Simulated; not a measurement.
# SnSe2: elastic constants

Aim: for SnSe2, get the elastic tensor.

Program: an electronic-structure code. Level of theory: DFT r2SCAN+D3(BJ), scalar-relativistic, plane waves, PAW. These are calculated values, not measurements.

2 further runs of the same task are left out: 2 set aside as unsound or not needed.

**What was measured.**

“Spacing Dependent and Doping Independent Superconductivity in Intercalated 1T Two Dimensional SnSe2”, 2019, arxiv:1903.08036 reports, for a powder of SnSe2: debye temperature 180 K.

The results are compared with them further down.

## Step 1: The system as given

It takes space group P-3m1 (No. 164, trigonal). Conventional cell: a = 3.825 Å, b = 3.825 Å, c = 6.228 Å, α = 90.00°, β = 90.00°, γ = 120.00°. Sn (site symmetry -3m) is surrounded by 6 Se at 2.71 Å. Se (site symmetry 3m) has 3 Sn at 2.71 Å in its first shell of neighbours.

Coordinates:

```
CELL_PARAMETERS angstrom
3.82468 0.00000 0.00000
-1.91234 3.31227 0.00000
0.00000 0.00000 6.22798
ATOMIC_POSITIONS crystal
Sn 0.00000 0.00000 0.00000
Se 0.33333 0.66667 0.25268
Se 0.66667 0.33333 0.74732
```

It is the result of an earlier relaxation at this level (volume 26.30 Å³/atom; gap on the mesh: 0.94 eV).

## Step 2: Strained cells: the elastic tensor

The input, input.yaml:

```yaml
crystal:
  lattice:
    - [3.8246772384, 0.0, 0.0]
    - [-1.9123386192, 3.3122676497, 0.0]
    - [0.0, 0.0, 6.2279825835]
  atoms:
    - { symbol: Sn, position: [0.0, 0.0, 0.0] }
    - { symbol: Se, position: [0.3333333333, 0.6666666667, 0.252681198] }
    - { symbol: Se, position: [0.6666666667, 0.3333333333, 0.747318802] }
basis:
  ecutwfc: 500
kpoints:
  mp_grid: { grid: [9, 9, 6] }
hamiltonian:
  xc: r2scan
  dispersion: d3bj
scf:
  occupations: { method: fixed }
output:
  forces: true
  stress: true
  eigenvalues: true
elastic:
  mode: relaxed_ion
  stencil: two_point
```

Run with:

```
$ dft run input.yaml --threads 2 --pin off --max-ram 5120MiB --backend cpu --events-out ev --progress --plain --runs-dir out
```

Standard output:

```text
Warning: the engine holds no damping parameters fitted to this dispersion correction and functional, so the run takes those fitted to r2scan beside the three-body term, which d3bj leaves out (hamiltonian.dispersion, under Limitations)
Warning: RAYON_NUM_THREADS=2 ignored (pool sized by the plan → 2); use --threads N
Engine: dft, x86_64-unknown-linux-gnu
Pseudopotentials: kind: paw
Pseudopotential: Sn, paw, valence charge 14, recommended cutoff 500 eV (meta_gga), Sn.paw
Pseudopotential: Se, paw, valence charge 16, recommended cutoff 500 eV (meta_gga), Se.paw
Functional definition: r2SCAN
  parameter k0 = 0.174
  parameter k1 = 0.065
  parameter a1 = 4.9479
  exchange = r2scan_x(k0 = k0, k1 = k1, a1 = a1)
  correlation = r2scan_c
Crystal: 3 atoms, lattice volume = 78.898 Å³
Basis set: ecut = 500 eV, 1985 PW (Γ), exchange–correlation on 120×120×192 points (64 copies of the dense FFT grid, shifted against one another)
Bands: 28, of which v1, the nominal top of the filled ones, is band 23 counted from 1 (22 counted from 0)
Symmetry: 12 space group operations
Space group: P-3m1 (ITA 164), of the structure as read, at distance tolerance 4.3e-5 Å
k-points: 62 of 486
Non-local potential: Sn, projectors of the file, l = 0: 2, l = 1: 2, l = 2: 2, l = 3: 2
Non-local potential: Se, projectors of the file, l = 0: 2, l = 1: 2, l = 2: 3, l = 3: 1
PAW form: soft (Blöchl's): semilocal exchange-correlation on the pseudo side does not see the compensation charge
PAW frozen core: Sn, regenerated for the run's functional (the file was generated under x = pbe(κ = 0.804, μ = 0.2195149727645171), c = pbe(β = 0.06672455060314922))
PAW frozen core: Se, regenerated for the run's functional (the file was generated under x = pbe(κ = 0.804, μ = 0.2195149727645171), c = pbe(β = 0.06672455060314922))
PAW one-centre angular grid: Sn, 590 points (default); XC on 249 of its mesh's 2787 points in the sphere
PAW one-centre angular grid: Se, 590 points (default); XC on 160 Gauss nodes
Initial density: superposition of atomic densities (neutral atoms: chi_scale 0, normalization atom), corrected by the library's trained network
Initial wavefunctions: pseudopotential atomic-orbital guess
Functional: x = r2scan, c = r2scan; τ floored in thin density (d = 2e-4 eV/Å³)
SCF iter   1: F=—  HF=-16996.643317 eV  |F-HF|=—  |Δ(HF+E_count)|=         —  Δρ=6.54e-3  dr2=5.59e-2  dr2_τ=6.99e-3  ethr=1.77e-3  ⟨swp⟩=5.0  Hψ=6339  notcnv=0  defer=180
preconditioner: auto → Resta (q_TF=auto, 2.494 Å⁻¹)  ε∞=2.6  [insulator: Δε(μ)=0.990 eV  Ē_g=16.870 eV  n_scr=22 (ndim 8)  ℏωp=21.3 eV  f_vac=0.077  ε∞_Penn≈2.6]
SCF iter   2: F=—  HF=-16996.656814 eV  |F-HF|=—  |Δ(HF+E_count)|=   1.35e-2  Δρ=3.00e-3  dr2=5.14e-3  dr2_τ=2.26e-4  ethr=1.22e-4  ⟨swp⟩=2.8  Hψ=3609  notcnv=0  defer=181
SCF iter   3: F=—  HF=-16996.657240 eV  |F-HF|=—  |Δ(HF+E_count)|=   4.26e-4  Δρ=1.17e-3  dr2=7.46e-4  dr2_τ=1.39e-5  ethr=1.12e-5  ⟨swp⟩=2.8  Hψ=2981  notcnv=0  defer=182
SCF iter   4: F=—  HF=-16996.657325 eV  |F-HF|=—  |Δ(HF+E_count)|=   8.54e-5  Δρ=2.20e-4  dr2=2.23e-5  dr2_τ=9.79e-7  ethr=1.62e-6  ⟨swp⟩=2.1  Hψ=2362  notcnv=0  defer=182
SCF iter   5: F=—  HF=-16996.657331 eV  |F-HF|=—  |Δ(HF+E_count)|=   6.16e-6  Δρ=6.83e-5  dr2=2.31e-6  dr2_τ=5.72e-8  ethr=4.84e-8  ⟨swp⟩=2.0  Hψ=3022  notcnv=0  defer=62
SCF iter   6: F=—  HF=-16996.657333 eV  |F-HF|=—  |Δ(HF+E_count)|=   1.95e-6  Δρ=7.12e-6  dr2=4.67e-8  dr2_τ=5.92e-10  ethr=5.03e-9  ⟨swp⟩=2.0  Hψ=2141  notcnv=0  defer=62
SCF iter   7: F=—  HF=-16996.657333 eV  |F-HF|=—  |Δ(HF+E_count)|=   2.86e-8  Δρ=2.35e-6  dr2=7.22e-9  dr2_τ=2.65e-10  ethr=1.01e-10  ⟨swp⟩=2.0  Hψ=2363  notcnv=0  defer=62
SCF iter   8: F=—  HF=-16996.657333 eV  |F-HF|=—  |Δ(HF+E_count)|=   1.72e-9  Δρ=5.27e-7  dr2=2.12e-10  dr2_τ=5.29e-12  ethr=1.57e-11  ⟨swp⟩=2.0  Hψ=2058  notcnv=0  defer=62
SCF iter   9: F=—  HF=-16996.657333 eV  |F-HF|=—  |Δ(HF+E_count)|=  4.00e-11  Δρ=7.65e-8  dr2=4.15e-12  dr2_τ=2.32e-13  ethr=4.60e-13 (applied; sched 1.00e-12)  ⟨swp⟩=2.6  Hψ=2759  notcnv=0  defer=62
SCF iter  10: F=—  HF=-16996.657333 eV  |F-HF|=—  |Δ(HF+E_count)|=  3.64e-12  Δρ=2.74e-8  dr2=8.86e-13  dr2_τ=1.97e-14  ethr=9.02e-15 (applied; sched 1.00e-12)  ⟨swp⟩=2.0  Hψ=3082  notcnv=0  defer=62
SCF iter  11: F=-16996.657333 eV  HF=-16996.657333 eV  |F-HF|=3.64e-12  |Δ(HF+E_count)|=  3.64e-12  Δρ=3.74e-9  dr2=9.45e-15  dr2_τ=2.73e-16  ethr=1.00e-12  ⟨swp⟩=8.8  Hψ=8833  notcnv=0
SCF 1 converged in 11 iterations: F = -16996.657333 eV  dr2 = 9.45e-15
relax step   1: F+E_penalty+E_count = -16996.65733307 eV  Δ(F+E_penalty+E_count) = +0.000e0 eV  max|allowed force component| = 6.034e-4 eV/Å  Δτ_max = 0.0000 Å  (11 SCF iters, accepted)
[... from here on, the SCF cycles and remarks between the steps are left out ...]
relax step   2: F+E_penalty+E_count = -16996.65733289 eV  Δ(F+E_penalty+E_count) = +1.813e-7 eV  max|allowed force component| = 1.511e-3 eV/Å  Δτ_max = 0.0002 Å  (9 SCF iters, rejected (line search))
relax step   3: F+E_penalty+E_count = -16996.65733310 eV  Δ(F+E_penalty+E_count) = -3.442e-8 eV  max|allowed force component| = 3.329e-8 eV/Å  Δτ_max = 0.0001 Å  (7 SCF iters, accepted)
relax step   1: F+E_penalty+E_count = -16996.65721355 eV  Δ(F+E_penalty+E_count) = +0.000e0 eV  max|allowed force component| = 1.163e-2 eV/Å  Δτ_max = 0.0000 Å  (10 SCF iters, accepted)
relax step   2: F+E_penalty+E_count = -16996.65722650 eV  Δ(F+E_penalty+E_count) = -1.294e-5 eV  max|allowed force component| = 6.754e-4 eV/Å  Δτ_max = 0.0011 Å  (9 SCF iters, accepted)
relax step   3: F+E_penalty+E_count = -16996.65722657 eV  Δ(F+E_penalty+E_count) = -6.993e-8 eV  max|allowed force component| = 3.898e-4 eV/Å  Δτ_max = 0.0001 Å  (6 SCF iters, accepted)
relax step   4: F+E_penalty+E_count = -16996.65722660 eV  Δ(F+E_penalty+E_count) = -3.497e-8 eV  max|allowed force component| = 8.627e-6 eV/Å  Δτ_max = 0.0001 Å  (6 SCF iters, accepted)
relax step   1: F+E_penalty+E_count = -16996.65720882 eV  Δ(F+E_penalty+E_count) = +0.000e0 eV  max|allowed force component| = 1.151e-2 eV/Å  Δτ_max = 0.0000 Å  (10 SCF iters, accepted)
relax step   2: F+E_penalty+E_count = -16996.65722168 eV  Δ(F+E_penalty+E_count) = -1.286e-5 eV  max|allowed force component| = 1.217e-4 eV/Å  Δτ_max = 0.0011 Å  (9 SCF iters, accepted)
relax step   3: F+E_penalty+E_count = -16996.65722168 eV  Δ(F+E_penalty+E_count) = -1.597e-9 eV  max|allowed force component| = 9.987e-8 eV/Å  Δτ_max = 0.0000 Å  (5 SCF iters, accepted)
relax step   1: F+E_penalty+E_count = -16996.65722049 eV  Δ(F+E_penalty+E_count) = +0.000e0 eV  max|allowed force component| = 2.979e-2 eV/Å  Δτ_max = 0.0000 Å  (10 SCF iters, accepted)
relax step   2: F+E_penalty+E_count = -16996.65730410 eV  Δ(F+E_penalty+E_count) = -8.360e-5 eV  max|allowed force component| = 9.407e-5 eV/Å  Δτ_max = 0.0028 Å  (9 SCF iters, accepted)
relax step   3: F+E_penalty+E_count = -16996.65730410 eV  Δ(F+E_penalty+E_count) = -8.367e-10 eV  max|allowed force component| = 8.319e-8 eV/Å  Δτ_max = 0.0000 Å  (5 SCF iters, accepted)
relax step   1: F+E_penalty+E_count = -16996.65722454 eV  Δ(F+E_penalty+E_count) = +0.000e0 eV  max|allowed force component| = 2.970e-2 eV/Å  Δτ_max = 0.0000 Å  (10 SCF iters, accepted)
relax step   2: F+E_penalty+E_count = -16996.65730827 eV  Δ(F+E_penalty+E_count) = -8.373e-5 eV  max|allowed force component| = 1.684e-4 eV/Å  Δτ_max = 0.0028 Å  (9 SCF iters, accepted)
relax step   3: F+E_penalty+E_count = -16996.65730828 eV  Δ(F+E_penalty+E_count) = -2.685e-9 eV  max|allowed force component| = 2.210e-7 eV/Å  Δτ_max = 0.0000 Å  (6 SCF iters, accepted)
relax step   1: F+E_penalty+E_count = -16996.65729754 eV  Δ(F+E_penalty+E_count) = +0.000e0 eV  max|allowed force component| = 1.096e-2 eV/Å  Δτ_max = 0.0000 Å  (10 SCF iters, accepted)
relax step   2: F+E_penalty+E_count = -16996.65731566 eV  Δ(F+E_penalty+E_count) = -1.813e-5 eV  max|allowed force component| = 6.396e-3 eV/Å  Δτ_max = 0.0010 Å  (8 SCF iters, accepted)
relax step   3: F+E_penalty+E_count = -16996.65732500 eV  Δ(F+E_penalty+E_count) = -9.341e-6 eV  max|allowed force component| = 4.603e-4 eV/Å  Δτ_max = 0.0014 Å  (9 SCF iters, accepted)
relax step   4: F+E_penalty+E_count = -16996.65732503 eV  Δ(F+E_penalty+E_count) = -2.603e-8 eV  max|allowed force component| = 6.450e-7 eV/Å  Δτ_max = 0.0001 Å  (6 SCF iters, accepted)
relax step   1: F+E_penalty+E_count = -16996.65729752 eV  Δ(F+E_penalty+E_count) = +0.000e0 eV  max|allowed force component| = 1.095e-2 eV/Å  Δτ_max = 0.0000 Å  (10 SCF iters, accepted)
relax step   2: F+E_penalty+E_count = -16996.65732509 eV  Δ(F+E_penalty+E_count) = -2.756e-5 eV  max|allowed force component| = 1.438e-4 eV/Å  Δτ_max = 0.0025 Å  (9 SCF iters, accepted)
relax step   3: F+E_penalty+E_count = -16996.65732509 eV  Δ(F+E_penalty+E_count) = -2.088e-9 eV  max|allowed force component| = 1.211e-7 eV/Å  Δτ_max = 0.0000 Å  (6 SCF iters, accepted)
iter 1 solved again at ethr=1.00e-12 eV; its pass at ethr=3.10e-3 eV (dr2=2.14e-14 eV) is discarded
SCF iter   1: F=—  HF=-16996.657325 eV  |F-HF|=—  |Δ(HF+E_count)|=         —  Δρ=2.63e-9  dr2=4.99e-15  dr2_τ=1.00e-16  ethr=1.00e-12  ⟨swp⟩=2.4  Hψ=14443  notcnv=0  defer=141
SCF iter   2: F=-16996.657325 eV  HF=-16996.657325 eV  |F-HF|=3.64e-12  |Δ(HF+E_count)|=    0.00e0  Δρ=1.55e-9  dr2=1.63e-15  dr2_τ=3.03e-17  ethr=1.00e-12  ⟨swp⟩=4.7  Hψ=14302  notcnv=0
SCF 31 converged in 2 iterations: F = -16996.657325 eV  dr2 = 1.63e-15
SCF converged after 2 iterations
Free energy (F): -16996.657333 eV
Harris-Foulkes:  -16996.657333 eV  (|F-HF|=7.28e-12)
Internal energy: -16996.657333 eV  (E = F + TS)
E sigma→0 (E₀):  -16996.657333 eV
Fermi energy:    7.487153 eV
--- Per-component energies (eV) ---
  E_band       = -907.825119
  E_kinetic    = 424.756641
  E_local      = -6113.197651  (includes V_loc(G=0)·N_el)
  E_nonlocal   = -1221.998925
  E_hartree    = 3129.269808
  E_xc         = -569.692702
  E_vxc        = -313.876254  (∫ρ·V_xc dr)
  E_paw        = -8014.917296  (= ΣΔE_a)
  E_vpaw       = 41.260053  (= ΣTr[D̂ρ^β])
  E_aug_tail   = -0.000420  (compensation charges beyond the density's cutoff)
  E_vtau       = 16.691817  (kinetic-family band-sum trace: ∫τ·v_τ [+ j·A + Jᵃ·Aᵃ] dr)
  E_ewald      = -4627.585168
  E_disp       = -0.497400  (pairwise vdW)
  E_core_change = -2.794221  (= ΣΔE_core)
  E_smearing   = -0.000000  (= −TS)
  E_closure    = 0.000000  (closes the sum)
  Σ components = -16996.657333   (vs F -16996.657333, Δ=0.00e0)
--- Forces (eV/Å), atoms counted from 1 ---
  atom   1  Sn     0.00000000    -0.00000000     0.00000000
  atom   2  Se     0.00000000     0.00000000    -0.00000001
  atom   3  Se     0.00000000    -0.00000000     0.00000001
  max |Σ_I F_I| component: 9.25e-18 eV/Å
--- Stress (GPa, compression-positive) ---
       -0.002990      -0.000000      -0.000000
        0.000000      -0.002990       0.000000
       -0.000000       0.000000       0.002070
  P = ⅓ Tr σ = -0.0013 GPa (-0.013 kbar)
--- Band table (eV; the first three rows and the last of 62) ---
  k-point 0: bands = ["-40.0144", "-40.0144", "-40.0144", "-40.0144", "-39.9879", "-39.9879", "-39.9874", "-39.9874", "-39.9760", "-39.9758", "-14.4311", "-14.4311", "-14.3871", "-14.3769", "-14.3769", "-6.7695", "-5.0754", "1.3401", "6.9115", "6.9115", "7.1934", "7.1934", "7.3923", "8.9475", "11.0763", "12.5640", "12.5640", "16.1971"]
[... 3 lines left out ...]
--- Elastic constants: 3 strain directions × 2 members + reference (group order 12) ---
  dense FFT box of the reference and of every strained cell: 30×30×48
  strains applied: 11, 33, 23; error gains: componentwise 1.00 (the most a stress slope's error grows in a printed constant), spectral 1.41 (1 for all six strains in a standard setting)
  pairwise dispersion correction: d3bj (s6 = 1.0, s8 = 0.78981345, a1 = 0.49484001, a2_bohr = 5.73083694), with the weights of each atom's references fixed at the reference crystal's, and the forces and stress that the weights' published response gives there kept as a pressure on the atom's counted neighbours (hamiltonian.dispersion)
  reference relaxed by the batch: 3 steps; max|allowed force component| 6.03e-4 eV/Å at the deck's positions, 3.33e-8 at the last accepted step, 3.50e-8 by the solve of record
  largest displacement 5.7e-5 Å; the constants are those of the deck's cell at these positions:
  atoms:
    - { symbol: Sn, position: [9.212462218196668e-36, 7.671957203486833e-36, 0.0] }
    - { symbol: Se, position: [0.3333333333333333, 0.6666666666666666, 0.25267203696155954] }
    - { symbol: Se, position: [0.6666666666666666, 0.3333333333333333, 0.7473279630384406] }
  C = ∂σ_k/∂η_j (tension-positive GPa; Voigt order 11 22 33 23 13 12):
       111.223     29.617     12.195     -1.001     -0.000      0.000
        29.617    111.223     12.195      1.001     -0.000      0.000
        12.198     12.198     27.879     -0.000     -0.000     -0.000
        -1.001      1.001     -0.000      8.968      0.000     -0.000
         0.000      0.000      0.000      0.000      8.968     -1.001
        -0.000     -0.000      0.000     -0.000     -1.001     40.803
  reference stress σ⁰ (GPa):      0.003      0.003     -0.002     -0.000      0.000     -0.000
  C* (energy form; C + prestress term) asymmetry max|C*_kj − C*_jk| = 1.746e-3 GPa — a small one proves nothing (zero by symmetry where the batch's group is 432, −43m or m−3m); a large one is finite-difference/SCF noise where every solve meets its electron count
  moduli (Voigt/Reuss/Hill, GPa): K = 39.82/24.55/32.18   G = 24.84/14.77/19.80   E = 49.29   ν = 0.245
  mechanically stable: yes (min eigenvalue of sym C = 8.94 GPa)
  strain η (Voigt 11):  stress-route row diagonal C_11 = 111.22 GPa, energy-path curvature d²(F+E_count+ΔE)/dδ²/Ω₀ = 111.22 GPa
         δ    σ_11 (GPa)             F (eV)   n_scf  n_hpsi   n_pw
    -2.000e-3      -0.2212      -16996.6572266       2   31998   2017   relax 4 steps, max|allowed force component| 8.63e-6 eV/Å
     2.000e-3       0.2237      -16996.6572217       2   31998   2024   relax 3 steps, max|allowed force component| 9.99e-8 eV/Å
  strain η (Voigt 33):  stress-route row diagonal C_33 = 27.88 GPa, energy-path curvature d²(F+E_count+ΔE)/dδ²/Ω₀ = 27.88 GPa
         δ    σ_33 (GPa)             F (eV)   n_scf  n_hpsi   n_pw
    -2.000e-3      -0.0586      -16996.6573041       2   14042   2018   relax 3 steps, max|allowed force component| 8.32e-8 eV/Å
     2.000e-3       0.0529      -16996.6573083       2   13984   2022   relax 3 steps, max|allowed force component| 2.21e-7 eV/Å
  strain η (Voigt 23):  stress-route row diagonal C_44 = 8.97 GPa, energy-path curvature d²(F+E_count+ΔE)/dδ²/Ω₀ = 8.97 GPa
         δ    σ_23 (GPa)             F (eV)   n_scf  n_hpsi   n_pw
    -2.000e-3      -0.0181      -16996.6573250       2   31998   2022   relax 4 steps, max|allowed force component| 6.45e-7 eV/Å
     2.000e-3       0.0178      -16996.6573251       2   31839   2022   relax 3 steps, max|allowed force component| 1.21e-7 eV/Å
```

Wall time 10 min (2 threads of Intel Xeon at 2.50GHz (Skylake/Cascade Lake), shared host); peak memory 0.87 GiB.

What follows for a polycrystal (Hill averages; density 5.823 g/cm³):

| quantity | value |
| --- | --- |
| bulk modulus B | 32.2 GPa |
| shear modulus G | 19.8 GPa |
| B/G | 1.63 |
| universal anisotropy index | 4.03 |
| sound speeds v_l, v_t | 3172, 1844 m/s |
| Debye temperature Θ | 205 K |

Young's modulus by Cartesian direction:

| direction | E (GPa) |
| --- | --- |
| (1, 0, 0) | 100 |
| (0, 1, 0) | 100 |
| (0, 0, 1) | 26 |
| (1, 1, 0) | 100 |
| (1, 0, 1) | 26 |
| (0, 1, 1) | 26 |
| (1, 1, 1) | 31 |

## Step 3: Summary of results

| quantity | value |
| --- | --- |
| C11, C12, C44 (relaxed-ion) | 111, 30, 9 GPa |
| C33, C13, C66 (relaxed-ion) | 28, 12, 41 GPa |
| B, G, E (Hill) (relaxed-ion) | 32, 20, 49 GPa |
| Poisson ratio (relaxed-ion) | 0.24 |
| Debye temperature | 205 K |

**Reading.** It is stable against strain: the least eigenvalue of C is 9 GPa. By Pugh's rule of thumb B/G = 1.63 (under 1.75) points to a brittle solid; Young's modulus ranges from about 24 to 100 GPa with direction. Against the measured Debye temperature of SnSe2, 180 K (powder; “Spacing Dependent and Doping Independent Superconductivity in Intercalated 1T Two Dimensional SnSe2”, 2019, arxiv:1903.08036), the calculated 205 K is off by +13.8 %.
